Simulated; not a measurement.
# BGaH₄OS₂: single points with varied inputs, part 2 of 2

Gaussian basis; the settings change from run to run. The steps go on from the part before.

### 7 B2PLYP/def2-SVPD

This run has multiplicity 3, a point charge of 2.00 e beside it, high accuracy.

in.yaml reads:

```yaml
crystal:
  periodic: [false, false, false]
  atoms:
    - {symbol: O, position_ang: [1.083962, 1.622554, -0.336570]}
    - {symbol: B, position_ang: [1.518503, 0.371556, -0.220833]}
    - {symbol: S, position_ang: [0.494575, -1.049036, -0.831456]}
    - {symbol: S, position_ang: [-1.238622, -0.054898, -1.458055]}
    - {symbol: Ga, position_ang: [-1.453078, -0.773090, 0.710938]}
    - {symbol: H, position_ang: [0.193410, 1.645075, -0.742897]}
    - {symbol: H, position_ang: [2.578512, 0.098294, 0.250065]}
    - {symbol: H, position_ang: [-2.117292, -2.168051, 0.869617]}
    - {symbol: H, position_ang: [-1.059970, 0.307596, 1.759181]}
basis:
  gaussian: {orbitals: def2-SVPD, point_charges: [{charge: 2.00, position_ang: [5.535, -0.945, 0.119]}]}
magnetization: {spin_polarized: true, initial_magnetization: 2}
hamiltonian: {xc: {name: B2PLYP}}
accuracy: high
```

Started as:

```console
$ dft run in.yaml --threads 4 --pin off --events-out ev --progress --plain --max-ram 10444MiB
```

Output:

```text
Functional definition: B2PLYP
  name "B2PLYP"
  cite "Grimme, J. Chem. Phys. 124, 034108 (2006) doi:10.1063/1.2148954"
  cite "Becke, Phys. Rev. A 38, 3098 (1988) doi:10.1103/PhysRevA.38.3098"
  cite "Lee, Yang & Parr, Phys. Rev. B 37, 785 (1988) doi:10.1103/PhysRevB.37.785"
  parameter a = 0.53
  parameter c = 0.27
  exchange = (1 - a)*b88_x + a*exact_x
  correlation = (1 - c)*lyp_c + c*(mp2_os + mp2_ss)
3251 factors; integrals over basis functions are off by at most 4.7e-9 eV
mean field evaluation 1: about -76789.7162 eV, gradient 3.5e1 eV
mean field evaluation 2: about -76789.7976 eV, gradient 3.5e1 eV
mean field evaluation 4: about -76795.3877 eV, gradient 1.3e1 eV
mean field evaluation 8: about -76796.4390 eV, gradient 5.5e-1 eV
mean field evaluation 16: about -76796.4498 eV, gradient 1.5e-2 eV
mean field evaluation 32: about -76796.4499 eV, gradient 7.4e-5 eV
mean field evaluation 64: about -76796.4489 eV, gradient 1.7e-1 eV
mean field -76796.44986329 eV, -2822.2174779726 hartree, gradient 9.7e-8 eV, S^2 2.008144; 3 other end points of the search recorded, 0 dependent functions left out
21 core orbitals not correlated: weight in the atoms' cores, before any rotation towards them, 1.000 or more for the frozen orbitals, at most 0.000 for the correlated occupied ones
reference -76796.44988837 eV, -2822.2174788944 hartree; 20, 18 occupied and 126, 128 virtual orbitals, 3251 factors
second order -25.85322685 eV of doubles, -0.00000000 eV of singles
Total energy: -76803.43025962 eV, -2822.4740028063 hartree
```

It took 29 s on 4 threads of AMD EPYC 7B13, shared host; peak memory 1.3 GiB.

⟨S²⟩ 2.008.

### 8 B97/pcseg-2

Set apart from the defaults: unrestricted orbitals, atoms shaken by 0.15 Å, a point charge of 1.00 e beside it, the search for lower states set to full.

in.yaml reads:

```yaml
crystal:
  periodic: [false, false, false]
  atoms:
    - {symbol: O, position_ang: [0.941391, 1.709872, -0.620823]}
    - {symbol: B, position_ang: [1.534202, 0.156601, -0.217285]}
    - {symbol: S, position_ang: [0.318512, -0.897161, -0.940925]}
    - {symbol: S, position_ang: [-1.355972, 0.008979, -1.502050]}
    - {symbol: Ga, position_ang: [-1.221683, -1.147297, 0.714349]}
    - {symbol: H, position_ang: [-0.011224, 1.774541, -0.672655]}
    - {symbol: H, position_ang: [2.789425, 0.083651, 0.368819]}
    - {symbol: H, position_ang: [-1.822205, -1.946498, 0.796287]}
    - {symbol: H, position_ang: [-1.005865, 0.361038, 1.671497]}
basis:
  gaussian: {orbitals: pcseg-2, point_charges: [{charge: 1.00, position_ang: [6.310, 0.154, 0.429]}]}
magnetization: {spin_polarized: true, initial_magnetization: 0}
hamiltonian: {xc: {name: B97}}
scf: {lower_state_search: full}
```

Launched as before.

Output:

```text
Functional definition: B97
  name "B97"
  cite "Becke, J. Chem. Phys. 107, 8554 (1997) doi:10.1063/1.475007"
  parameter cx = 0.1943
  parameter cx0 = 0.8094
  parameter cx1 = 0.5073
  parameter cx2 = 0.7481
  parameter css0 = 0.1737
  parameter css1 = 2.3487
  parameter css2 = -2.4868
  parameter cos0 = 0.9454
  parameter cos1 = 0.7471
  parameter cos2 = -4.5961
  exchange = spin_sum(e_x_unif_s*poly(b97_u_x, cx0, cx1, cx2)) + cx*exact_x
  correlation = spin_sum(e_c_pw_same_spin*poly(b97_u_same, css0, css1, css2))
      + integral(e_c_pw_opposite_spin*poly(b97_u_opposite, cos0, cos1, cos2))
1471 factors; their error is unknown
mean field evaluation 1: about -76821.0674 eV, gradient 4.4e1 eV
mean field evaluation 2: about -76718.0354 eV, gradient 1.3e2 eV
mean field evaluation 4: about -76827.4973 eV, gradient 1.0e1 eV
mean field evaluation 8: about -76827.9379 eV, gradient 1.4e-1 eV
mean field evaluation 16: about -76828.2387 eV, gradient 5.3e-4 eV
mean field -76828.23866625 eV, -2823.3856949341 hartree, gradient 6.8e-5 eV, S^2 0.000000; 0 other end points of the search recorded, 0 dependent functions left out
reference -76828.23870145 eV, -2823.3856962276 hartree; 40, 40 occupied and 187, 187 virtual orbitals, 1471 factors
Total energy: -76828.23870145 eV, -2823.3856962276 hartree
```

Run time: 13 s. Hardware: 4 threads of AMD EPYC 7B13, shared host; peak memory 1.1 GiB.

⟨S²⟩ 0.000.

### 9 wB97M-V/cc-pVTZ-DK

This run has the search for lower states set to off.

in.yaml reads:

```yaml
crystal:
  periodic: [false, false, false]
  atoms:
    - {symbol: O, position_ang: [1.083962, 1.622554, -0.336570]}
    - {symbol: B, position_ang: [1.518503, 0.371556, -0.220833]}
    - {symbol: S, position_ang: [0.494575, -1.049036, -0.831456]}
    - {symbol: S, position_ang: [-1.238622, -0.054898, -1.458055]}
    - {symbol: Ga, position_ang: [-1.453078, -0.773090, 0.710938]}
    - {symbol: H, position_ang: [0.193410, 1.645075, -0.742897]}
    - {symbol: H, position_ang: [2.578512, 0.098294, 0.250065]}
    - {symbol: H, position_ang: [-2.117292, -2.168051, 0.869617]}
    - {symbol: H, position_ang: [-1.059970, 0.307596, 1.759181]}
basis:
  gaussian: {orbitals: cc-pVTZ-DK}
hamiltonian: {xc: {name: wB97M-V}}
scf: {lower_state_search: off}
output: {forces: true}
```

Same command.

Output:

```text
Functional definition: wB97M-V
  name "wB97M-V"
  cite "Mardirossian & Head-Gordon, J. Chem. Phys. 144, 214110 (2016) doi:10.1063/1.4952647"
  cite "Becke, J. Chem. Phys. 107, 8554 (1997) doi:10.1063/1.475007"
  cite "Vydrov & Van Voorhis, J. Chem. Phys. 133, 244103 (2010) doi:10.1063/1.3521275"
  # Of w^i u^j: cxij and so on, Table III.
  parameter omega = 0.3/bohr
  parameter cx = 0.15
  parameter cx01 = 1.007
  parameter cx10 = 0.259
  parameter css00 = 0.443
  parameter css04 = -1.437
  parameter css10 = -4.535
  parameter css20 = -3.390
  parameter css43 = 4.278
  parameter cos00 = 1.000
  parameter cos10 = 1.358
  parameter cos20 = 2.924
  parameter cos21 = -8.812
  parameter cos60 = -1.390
  parameter cos61 = 9.142
  parameter b = 6.0
  parameter c = 0.01
  gx(w, u) = 1 - cx + cx01*u + cx10*w
  gss(w, u) = css00 + css04*u^4 + css10*w + css20*w^2 + css43*w^4*u^3
  gos(w, u) = cos00 + cos10*w + (cos20 + cos21*u)*w^2 + (cos60 + cos61*u)*w^6
  exchange = spin_sum(e_x_unif_sr(omega)*gx(b97_w, b97_u_x)) + cx*exact_x_sr(omega) + exact_x_lr(omega)
  correlation = spin_sum(e_c_pw_mod_same_spin*gss(b97_w, b97_u_same))
      + integral(e_c_pw_mod_opposite_spin*gos(b97_w_opposite, b97_u_opposite)) + vv10(b, c)
these checks for a lower state are left out or cut short: stability, starts, cluster_reference, orbital_swaps, neighbouring_geometries, increment
1565 factors; their error is unknown
320 factors; integrals over basis functions are off by at most 7.4e-6 eV
mean field evaluation 1: about -77409.6466 eV, gradient 4.7e1 eV
mean field evaluation 2: about -77408.7576 eV, gradient 5.5e1 eV
mean field evaluation 4: about -77413.4170 eV, gradient 2.2e0 eV
mean field evaluation 8: about -77413.4266 eV, gradient 2.8e-2 eV
mean field evaluation 16: about -77413.5533 eV, gradient 2.0e-4 eV
mean field -77413.55330359 eV, -2844.8956111160 hartree, gradient 3.3e-6 eV, S^2 0.000000; 0 other end points of the search recorded, 0 dependent functions left out
the calculation of the forces begins
reference -77413.55335792 eV, -2844.8956131124 hartree; 40, 40 occupied and 187, 187 virtual orbitals, 1565 factors
Total energy: -77413.55335792 eV, -2844.8956131124 hartree
Relativity: scalar
Atom 0 at     1.083962     1.622554    -0.336570 Å, force    -0.119439     0.138882    -0.031533 eV/Å
Atom 1 at     1.518503     0.371556    -0.220833 Å, force     0.243313    -0.102689     0.102164 eV/Å
Atom 2 at     0.494575    -1.049036    -0.831456 Å, force     0.292757    -0.284344     0.015634 eV/Å
Atom 3 at    -1.238622    -0.054898    -1.458055 Å, force    -0.300332     0.127977    -0.047212 eV/Å
Atom 4 at    -1.453078    -0.773090     0.710938 Å, force    -0.122950    -0.030211     0.226516 eV/Å
Atom 5 at     0.193410     1.645075    -0.742897 Å, force     0.086032     0.025606     0.041998 eV/Å
Atom 6 at     2.578512     0.098294     0.250065 Å, force    -0.151988     0.053589    -0.063941 eV/Å
Atom 7 at    -2.117292    -2.168051     0.869617 Å, force     0.133129     0.271119    -0.039173 eV/Å
Atom 8 at    -1.059970     0.307596     1.759181 Å, force    -0.060523    -0.199928    -0.204454 eV/Å
Dipole moment:    -0.075514    -0.047127     0.118101 e Å
Checks for a lower state left out: stability, starts, cluster_reference, orbital_swaps, neighbouring_geometries, increment
```

It took 9 s on 4 threads of AMD EPYC 7B13, shared host; peak memory 0.91 GiB.

Largest force 0.408 eV/Å, dipole 0.71 D.

### 10 BLYP/cc-pVTZ

This run has atoms shaken by 0.03 Å.

in.yaml reads:

```yaml
crystal:
  periodic: [false, false, false]
  atoms:
    - {symbol: O, position_ang: [1.123375, 1.612998, -0.358238]}
    - {symbol: B, position_ang: [1.516716, 0.402546, -0.260596]}
    - {symbol: S, position_ang: [0.481297, -1.006486, -0.828301]}
    - {symbol: S, position_ang: [-1.243988, -0.018331, -1.449877]}
    - {symbol: Ga, position_ang: [-1.460572, -0.770434, 0.699953]}
    - {symbol: H, position_ang: [0.206680, 1.609553, -0.743517]}
    - {symbol: H, position_ang: [2.571363, 0.085949, 0.238718]}
    - {symbol: H, position_ang: [-2.126736, -2.207468, 0.884243]}
    - {symbol: H, position_ang: [-1.075520, 0.271536, 1.802479]}
basis:
  gaussian: {orbitals: cc-pVTZ}
hamiltonian: {xc: {name: BLYP}}
```

Launched as before.

Output:

```text
Functional definition: BLYP
  name "BLYP"
  cite "Becke, Phys. Rev. A 38, 3098 (1988) doi:10.1103/PhysRevA.38.3098"
  cite "Lee, Yang & Parr, Phys. Rev. B 37, 785 (1988) doi:10.1103/PhysRevB.37.785"
  parameter beta = 0.0042
  parameter a = 0.04918
  parameter b = 0.132
  parameter c = 0.2533
  parameter d = 0.349
  exchange = b88_x(beta = beta)
  correlation = lyp_c(a = a, b = b, c = c, d = d)
1518 factors; their error is unknown
mean field evaluation 1: about -76835.4375 eV, gradient 6.9e1 eV
mean field evaluation 2: about -76750.1748 eV, gradient 1.9e2 eV
mean field evaluation 4: about -76842.9643 eV, gradient 1.9e1 eV
mean field evaluation 8: about -76843.7056 eV, gradient 3.6e-1 eV
mean field evaluation 16: about -76843.6583 eV, gradient 1.5e-4 eV
mean field -76843.65831718 eV, -2823.9523566539 hartree, gradient 5.2e-5 eV, S^2 0.000000; 0 other end points of the search recorded, 0 dependent functions left out
reference -76843.65869110 eV, -2823.9523703952 hartree; 40, 40 occupied and 187, 187 virtual orbitals, 1518 factors
Total energy: -76843.65869110 eV, -2823.9523703952 hartree
```

Run time: 2.1 s. Hardware: 4 threads of AMD EPYC 7B13, shared host; peak memory 0.35 GiB.

### 11 All runs side by side

| level | charge | multiplicity | geometry | functions | energy (eV) | time |
| --- | --- | --- | --- | --- | --- | --- |
| r2SCAN/aug-pcseg-2 | 0 | 1 | relaxed | 343 | -76840.157 | 9 s |
| B97M-V/aug-cc-pVTZ | 1 | 2 | relaxed | 343 | -76817.960 | 50 s |
| rPW86-PBE/aug-pcseg-2 | 0 | 1 | shaken | 343 | -76883.055 | 49 s |
| r2SCAN/def2-TZVPD | 1 | 2 | shaken | 259 | -76827.271 | 21 s |
| revPBE/def2-SVPD | 1 | 2 | relaxed | 167 | -76807.576 | 7 s |
| B2PLYP/def2-SVPD | 0 | 3 | relaxed, point charge | 167 | -76803.430 | 29 s |
| B97/pcseg-2 | 0 | 1 | shaken, point charge | 227 | -76828.239 | 13 s |
| wB97M-V/cc-pVTZ-DK | 0 | 1 | relaxed | 227 | -77413.553 | 9 s |
| BLYP/cc-pVTZ | 0 | 1 | shaken | 227 | -76843.659 | 2.1 s |

### 12 Summary of results

The summary covers parts 1 to 2.

```
                                         quantity                     value
                                             runs                         9
                                         quickest       BLYP/cc-pVTZ, 2.1 s
                                          slowest  B97M-V/aug-cc-pVTZ, 50 s
spread of total energies, same state and geometry                  573.4 eV
```

In words: B97M-V/aug-cc-pVTZ took 24 times as long as BLYP/cc-pVTZ. The jobs differ in tasks and options as well as level. The totals spread over 573 eV; they can't be compared across methods or bases. Some of these runs are scalar-relativistic and others not, which shifts the totals of all-electron atoms past neon by eV; core potentials, where a basis has them, take the core out of the total altogether. At the PBE0-D4/def2-TZVP geometry and in the same state, runs without warnings or point charges leave forces up to 0.41 eV/Å (wB97M-V/cc-pVTZ-DK), against 15.7 eV/Å where the atoms were moved.
